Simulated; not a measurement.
# MnGe: a trial structure relaxed

Aim: relax MnGe from this start, structure listed in a database for this formula (P2_13, No. 198), and see where it ends.

Computed with an electronic-structure code (DFT PBE, scalar-relativistic, plane waves, PAW, unless a step's input says otherwise).

1 further run of the same task is left out (it didn't finish).

## 1. Starting point

The structure is cubic, space group P2_13 (No. 198). The conventional cell has a = 4.725 Å, b = 4.725 Å, c = 4.725 Å, α = 90.00°, β = 90.00°, γ = 90.00°. Mn (site symmetry 3) has 7 Ge at 2.41 to 2.65 Å as nearest neighbours. Around Ge (site symmetry 3) lie 7 Mn at 2.41 to 2.65 Å.

Coordinates:

```cif
data_structure
_symmetry_space_group_name_H-M 'P2_13'
_symmetry_Int_Tables_number 198
_cell_length_a 4.7250
_cell_length_b 4.7250
_cell_length_c 4.7250
_cell_angle_alpha 90.000
_cell_angle_beta 90.000
_cell_angle_gamma 90.000
_cell_volume 105.49
loop_
_atom_site_label
_atom_site_type_symbol
_atom_site_symmetry_multiplicity
_atom_site_Wyckoff_symbol
_atom_site_fract_x
_atom_site_fract_y
_atom_site_fract_z
_atom_site_occupancy
Mn1 Mn 4 a 0.63711 0.13711 0.36289 1
Ge1 Ge 4 a 0.34236 0.84236 0.65764 1
```

## 2. A first look at the start

Input file input.yaml:

```yaml
crystal:
  lattice:
    - [4.72500306, 0.0, 0.0]
    - [0.0, 4.72500306, 0.0]
    - [0.0, 0.0, 4.72500306]
  atoms:
    - { symbol: Mn, position: [0.63711182, 0.13711182, 0.36288818], spin: 4.0 }
    - { symbol: Mn, position: [0.13711182, 0.36288818, 0.63711182], spin: 4.0 }
    - { symbol: Mn, position: [0.36288818, 0.63711182, 0.13711182], spin: 4.0 }
    - { symbol: Mn, position: [0.86288818, 0.86288818, 0.86288818], spin: 4.0 }
    - { symbol: Ge, position: [0.34236337, 0.84236337, 0.65763663] }
    - { symbol: Ge, position: [0.84236337, 0.65763663, 0.34236337] }
    - { symbol: Ge, position: [0.65763663, 0.34236337, 0.84236337] }
    - { symbol: Ge, position: [0.15763663, 0.15763663, 0.15763663] }
basis:
  ecutwfc: 420
kpoints:
  mp_grid: { grid: [4, 4, 4] }
hamiltonian:
  xc: pbe
scf:
  occupations: { method: gaussian, width: 0.1 }
  lower_state_search: "off"
output:
  forces: true
  stress: true
  eigenvalues: true
  populations: true
magnetization:
  spin_polarized: true
```

Launch:

```console
dft run input.yaml --threads 1 --pin off --max-ram 2560MiB --backend cpu --events-out ev --progress --plain --runs-dir out
```

Standard output:

```text
[... 41 lines left out ...]
SCF 1 converged in 11 iterations: F = -32776.168769 eV  dr2 = 1.62e-8
SCF converged after 11 iterations
Magnetization: 7.8223 μB (61.9112 up, 54.0888 down)
Absolute magnetization: 9.3144 μB (∫|ρ↑−ρ↓|, with the PAW one-centre terms)
Spin contamination: 0.2655 ħ² per cell (⟨S²⟩ above its minimum at these occupations)
Per-site moments (μB) at R_I (Å): [(2.0522467397116952, 0.995034649729542), (2.0522467397116966, 0.995034649729542), (2.0522467397116966, 0.995034649729542), (2.0522467397116957, 0.9950346497295419), (-0.09576545531978621, 0.995034649729542), (-0.09576545531978628, 0.995034649729542), (-0.0957654553197855, 0.995034649729542), (-0.09576545531978552, 0.9950346497295419)]
Free energy (F): -32776.168769 eV
Harris-Foulkes:  -32776.168769 eV  (|F-HF|=6.26e-10)
Internal energy: -32776.157115 eV  (E = F + TS)
E sigma→0 (E₀):  -32776.162942 eV
Entropy (-TS):   -0.011654 eV (-1.457 meV/atom)
Fermi energy:    16.533670 eV
--- Per-component energies (eV) ---
  E_band       = -995.492603
  E_kinetic    = 1687.158274
  E_local      = -14637.866312  (includes V_loc(G=0)·N_el)
  E_nonlocal   = 2646.020814
  E_hartree    = 6310.511245
  E_xc         = -765.406014
  E_vxc        = -852.251039  (∫ρ·V_xc dr)
  E_paw        = -13287.208727  (= ΣΔE_a)
  E_vpaw       = -2459.576583  (= ΣTr[D̂ρ^β])
  E_aug_tail   = 0.001202  (compensation charges beyond the density's cutoff)
  E_ewald      = -14729.367597
  E_smearing   = -0.011654  (= −TS)
  E_closure    = -0.000000  (closes the sum)
  Σ components = -32776.168769   (vs F -32776.168769, Δ=0.00e0)
--- Forces (eV/Å), atoms counted from 1 ---
  atom   1  Mn     0.00302749     0.00302749    -0.00302749
  atom   2  Mn     0.00302749    -0.00302749     0.00302749
  atom   3  Mn    -0.00302749     0.00302749     0.00302749
  atom   4  Mn    -0.00302749    -0.00302749    -0.00302749
  atom   5  Ge     0.05386887     0.05386887    -0.05386887
  atom   6  Ge     0.05386887    -0.05386887     0.05386887
  atom   7  Ge    -0.05386887     0.05386887     0.05386887
  atom   8  Ge    -0.05386887    -0.05386887    -0.05386887
  max |Σ_I F_I| component: 1.32e-16 eV/Å
--- Stress (GPa, compression-positive) ---
        2.980957       0.000000       0.000000
       -0.000000       2.980957       0.000000
        0.000000       0.000000       2.980957
  P = ⅓ Tr σ = 2.9810 GPa (29.810 kbar)
--- Band table (eV; the first three rows and the last of 22) ---
  k-point 0 ↑: bands = ["-63.4771", "-63.4629", "-63.4629", "-63.4629", "-32.3016", "-32.3016", "-32.3016", "-32.2505", "-32.2505", "-32.2505", "-32.2504", "-32.2060", "-32.2060", "-32.1871", "-32.1871", "-32.1871", "-7.9488", "-7.9488", "-7.9488", "-7.9181", "-7.9181", "-7.9181", "-7.9005", "-7.9005", "-7.9005", "-7.8807", "-7.8807", "-7.8796", "-7.8572", "-7.8572", "-7.8572", "-7.8423", "-7.8423", "-7.8324", "-7.8324", "-7.8324", "3.5297", "8.1788", "8.1788", "8.1788", "11.7432", "11.7432", "11.7432", "13.0466", "13.0466", "13.0466", "13.4146", "13.7725", "13.7725", "13.9795", "13.9795", "13.9795", "14.6136", "14.6136", "14.6136", "15.7540", "15.7540", "15.7540", "15.7601", "15.7601", "16.4538", "16.4538", "16.4538", "18.3656", "18.3656", "18.3656", "19.5376", "19.5376", "20.1489", "20.1489", "20.1489", "21.5148", "23.0778", "23.0778", "23.0778", "24.6868", "25.2880", "25.2880", "25.2880", "26.5514"]
  k-point 1 ↑: bands = ["-63.4755", "-63.4666", "-63.4624", "-63.4612", "-32.3094", "-32.3044", "-32.2874", "-32.2620", "-32.2587", "-32.2534", "-32.2313", "-32.2046", "-32.2000", "-32.1919", "-32.1907", "-32.1866", "-7.9516", "-7.9468", "-7.9467", "-7.9241", "-7.9147", "-7.9113", "-7.9054", "-7.8970", "-7.8915", "-7.8887", "-7.8827", "-7.8698", "-7.8687", "-7.8636", "-7.8540", "-7.8517", "-7.8460", "-7.8437", "-7.8210", "-7.8188", "3.9388", "6.7293", "8.4164", "9.0078", "11.0705", "11.9599", "12.1106", "12.4286", "12.6827", "13.2970", "13.8238", "13.9119", "13.9522", "14.0118", "14.0634", "14.0867", "14.4919", "14.5214", "14.7939", "15.3305", "15.5061", "15.6616", "15.8055", "16.0063", "16.2275", "16.3385", "17.3798", "17.6735", "17.9826", "18.3567", "18.5140", "19.9028", "20.5319", "20.5637", "20.8859", "22.1133", "22.1179", "23.4124", "23.8934", "24.0150", "24.2137", "24.8528", "26.1372", "27.1083"]
  k-point 2 ↑: bands = ["-63.4714", "-63.4714", "-63.4614", "-63.4614", "-32.3091", "-32.3091", "-32.2719", "-32.2719", "-32.2614", "-32.2614", "-32.2118", "-32.2118", "-32.1951", "-32.1951", "-32.1911", "-32.1911", "-7.9469", "-7.9469", "-7.9395", "-7.9395", "-7.9107", "-7.9107", "-7.9020", "-7.9020", "-7.8850", "-7.8850", "-7.8785", "-7.8785", "-7.8669", "-7.8669", "-7.8537", "-7.8537", "-7.8533", "-7.8533", "-7.8134", "-7.8134", "5.0985", "5.0985", "8.9609", "8.9609", "11.3649", "11.3649", "12.1027", "12.1027", "13.2479", "13.2479", "13.7495", "13.7495", "14.0379", "14.0379", "14.1324", "14.1324", "14.4974", "14.4974", "14.9315", "14.9315", "15.5137", "15.5137", "15.9559", "15.9559", "16.1188", "16.1188", "17.5808", "17.5808", "17.6944", "17.6944", "20.2174", "20.2174", "20.7459", "20.7459", "21.1592", "21.1592", "22.5106", "22.5106", "23.3622", "23.3622", "25.8254", "25.8254", "27.5292", "27.5292"]
  k-point 10 ↓: bands = ["-61.1537", "-61.1537", "-61.1537", "-61.1537", "-30.0426", "-30.0426", "-30.0426", "-30.0426", "-29.9742", "-29.9742", "-29.9742", "-29.9742", "-29.9169", "-29.9169", "-29.9169", "-29.9169", "-7.9564", "-7.9564", "-7.9564", "-7.9564", "-7.9555", "-7.9555", "-7.9555", "-7.9555", "-7.8998", "-7.8998", "-7.8998", "-7.8998", "-7.8873", "-7.8873", "-7.8873", "-7.8873", "-7.8616", "-7.8616", "-7.8616", "-7.8616", "7.0260", "7.0260", "7.0260", "7.0260", "10.6030", "10.6030", "10.6030", "10.6030", "15.2355", "15.2355", "15.2355", "15.2355", "15.2550", "15.2550", "15.2550", "15.2550", "17.1183", "17.1183", "17.1183", "17.1183", "17.3681", "17.3681", "17.3681", "17.3681", "18.1620", "18.1620", "18.1620", "18.1620", "20.9521", "20.9521", "20.9521", "20.9521", "22.3621", "22.3621", "22.3621", "22.3621", "25.1061", "25.1061", "25.1061", "25.1061", "26.8351", "26.8351", "26.8351", "26.8351"]
--- Löwdin populations: 8 sites ---
  site symbol       q [e]    m [muB]
     0     Mn     14.5393     2.2044
     1     Mn     14.5393     2.2044
     2     Mn     14.5393     2.2044
     3     Mn     14.5393     2.2044
     4     Ge     14.2937    -0.2332
     5     Ge     14.2937    -0.2332
     6     Ge     14.2937    -0.2332
     7     Ge     14.2937    -0.2332
  spilling = 0.005760 (of n_electrons = 116.000000)
```

It took 20 s on 1 thread of Arm Neoverse V2, shared host; peak memory 0.43 GiB.

Per atom:

```
atom  moment in the atom's sphere (μB)  Löwdin electrons
 Mn1                              2.05             14.54
 Mn2                              2.05             14.54
 Mn3                              2.05             14.54
 Mn4                              2.05             14.54
 Ge5                             -0.10             14.29
 Ge6                             -0.10             14.29
 Ge7                             -0.10             14.29
 Ge8                             -0.10             14.29
```

The Löwdin counts miss 0.67 of the 116 electrons, which the atomic orbitals do not span, so they are no charges.

Read-out: pressure 3.0 GPa, largest force 0.09 eV/Å, gap on this mesh none (metal). The gap decides the next run's mesh: 8×8×8 points.

(Part 1 of 2 ends here.)
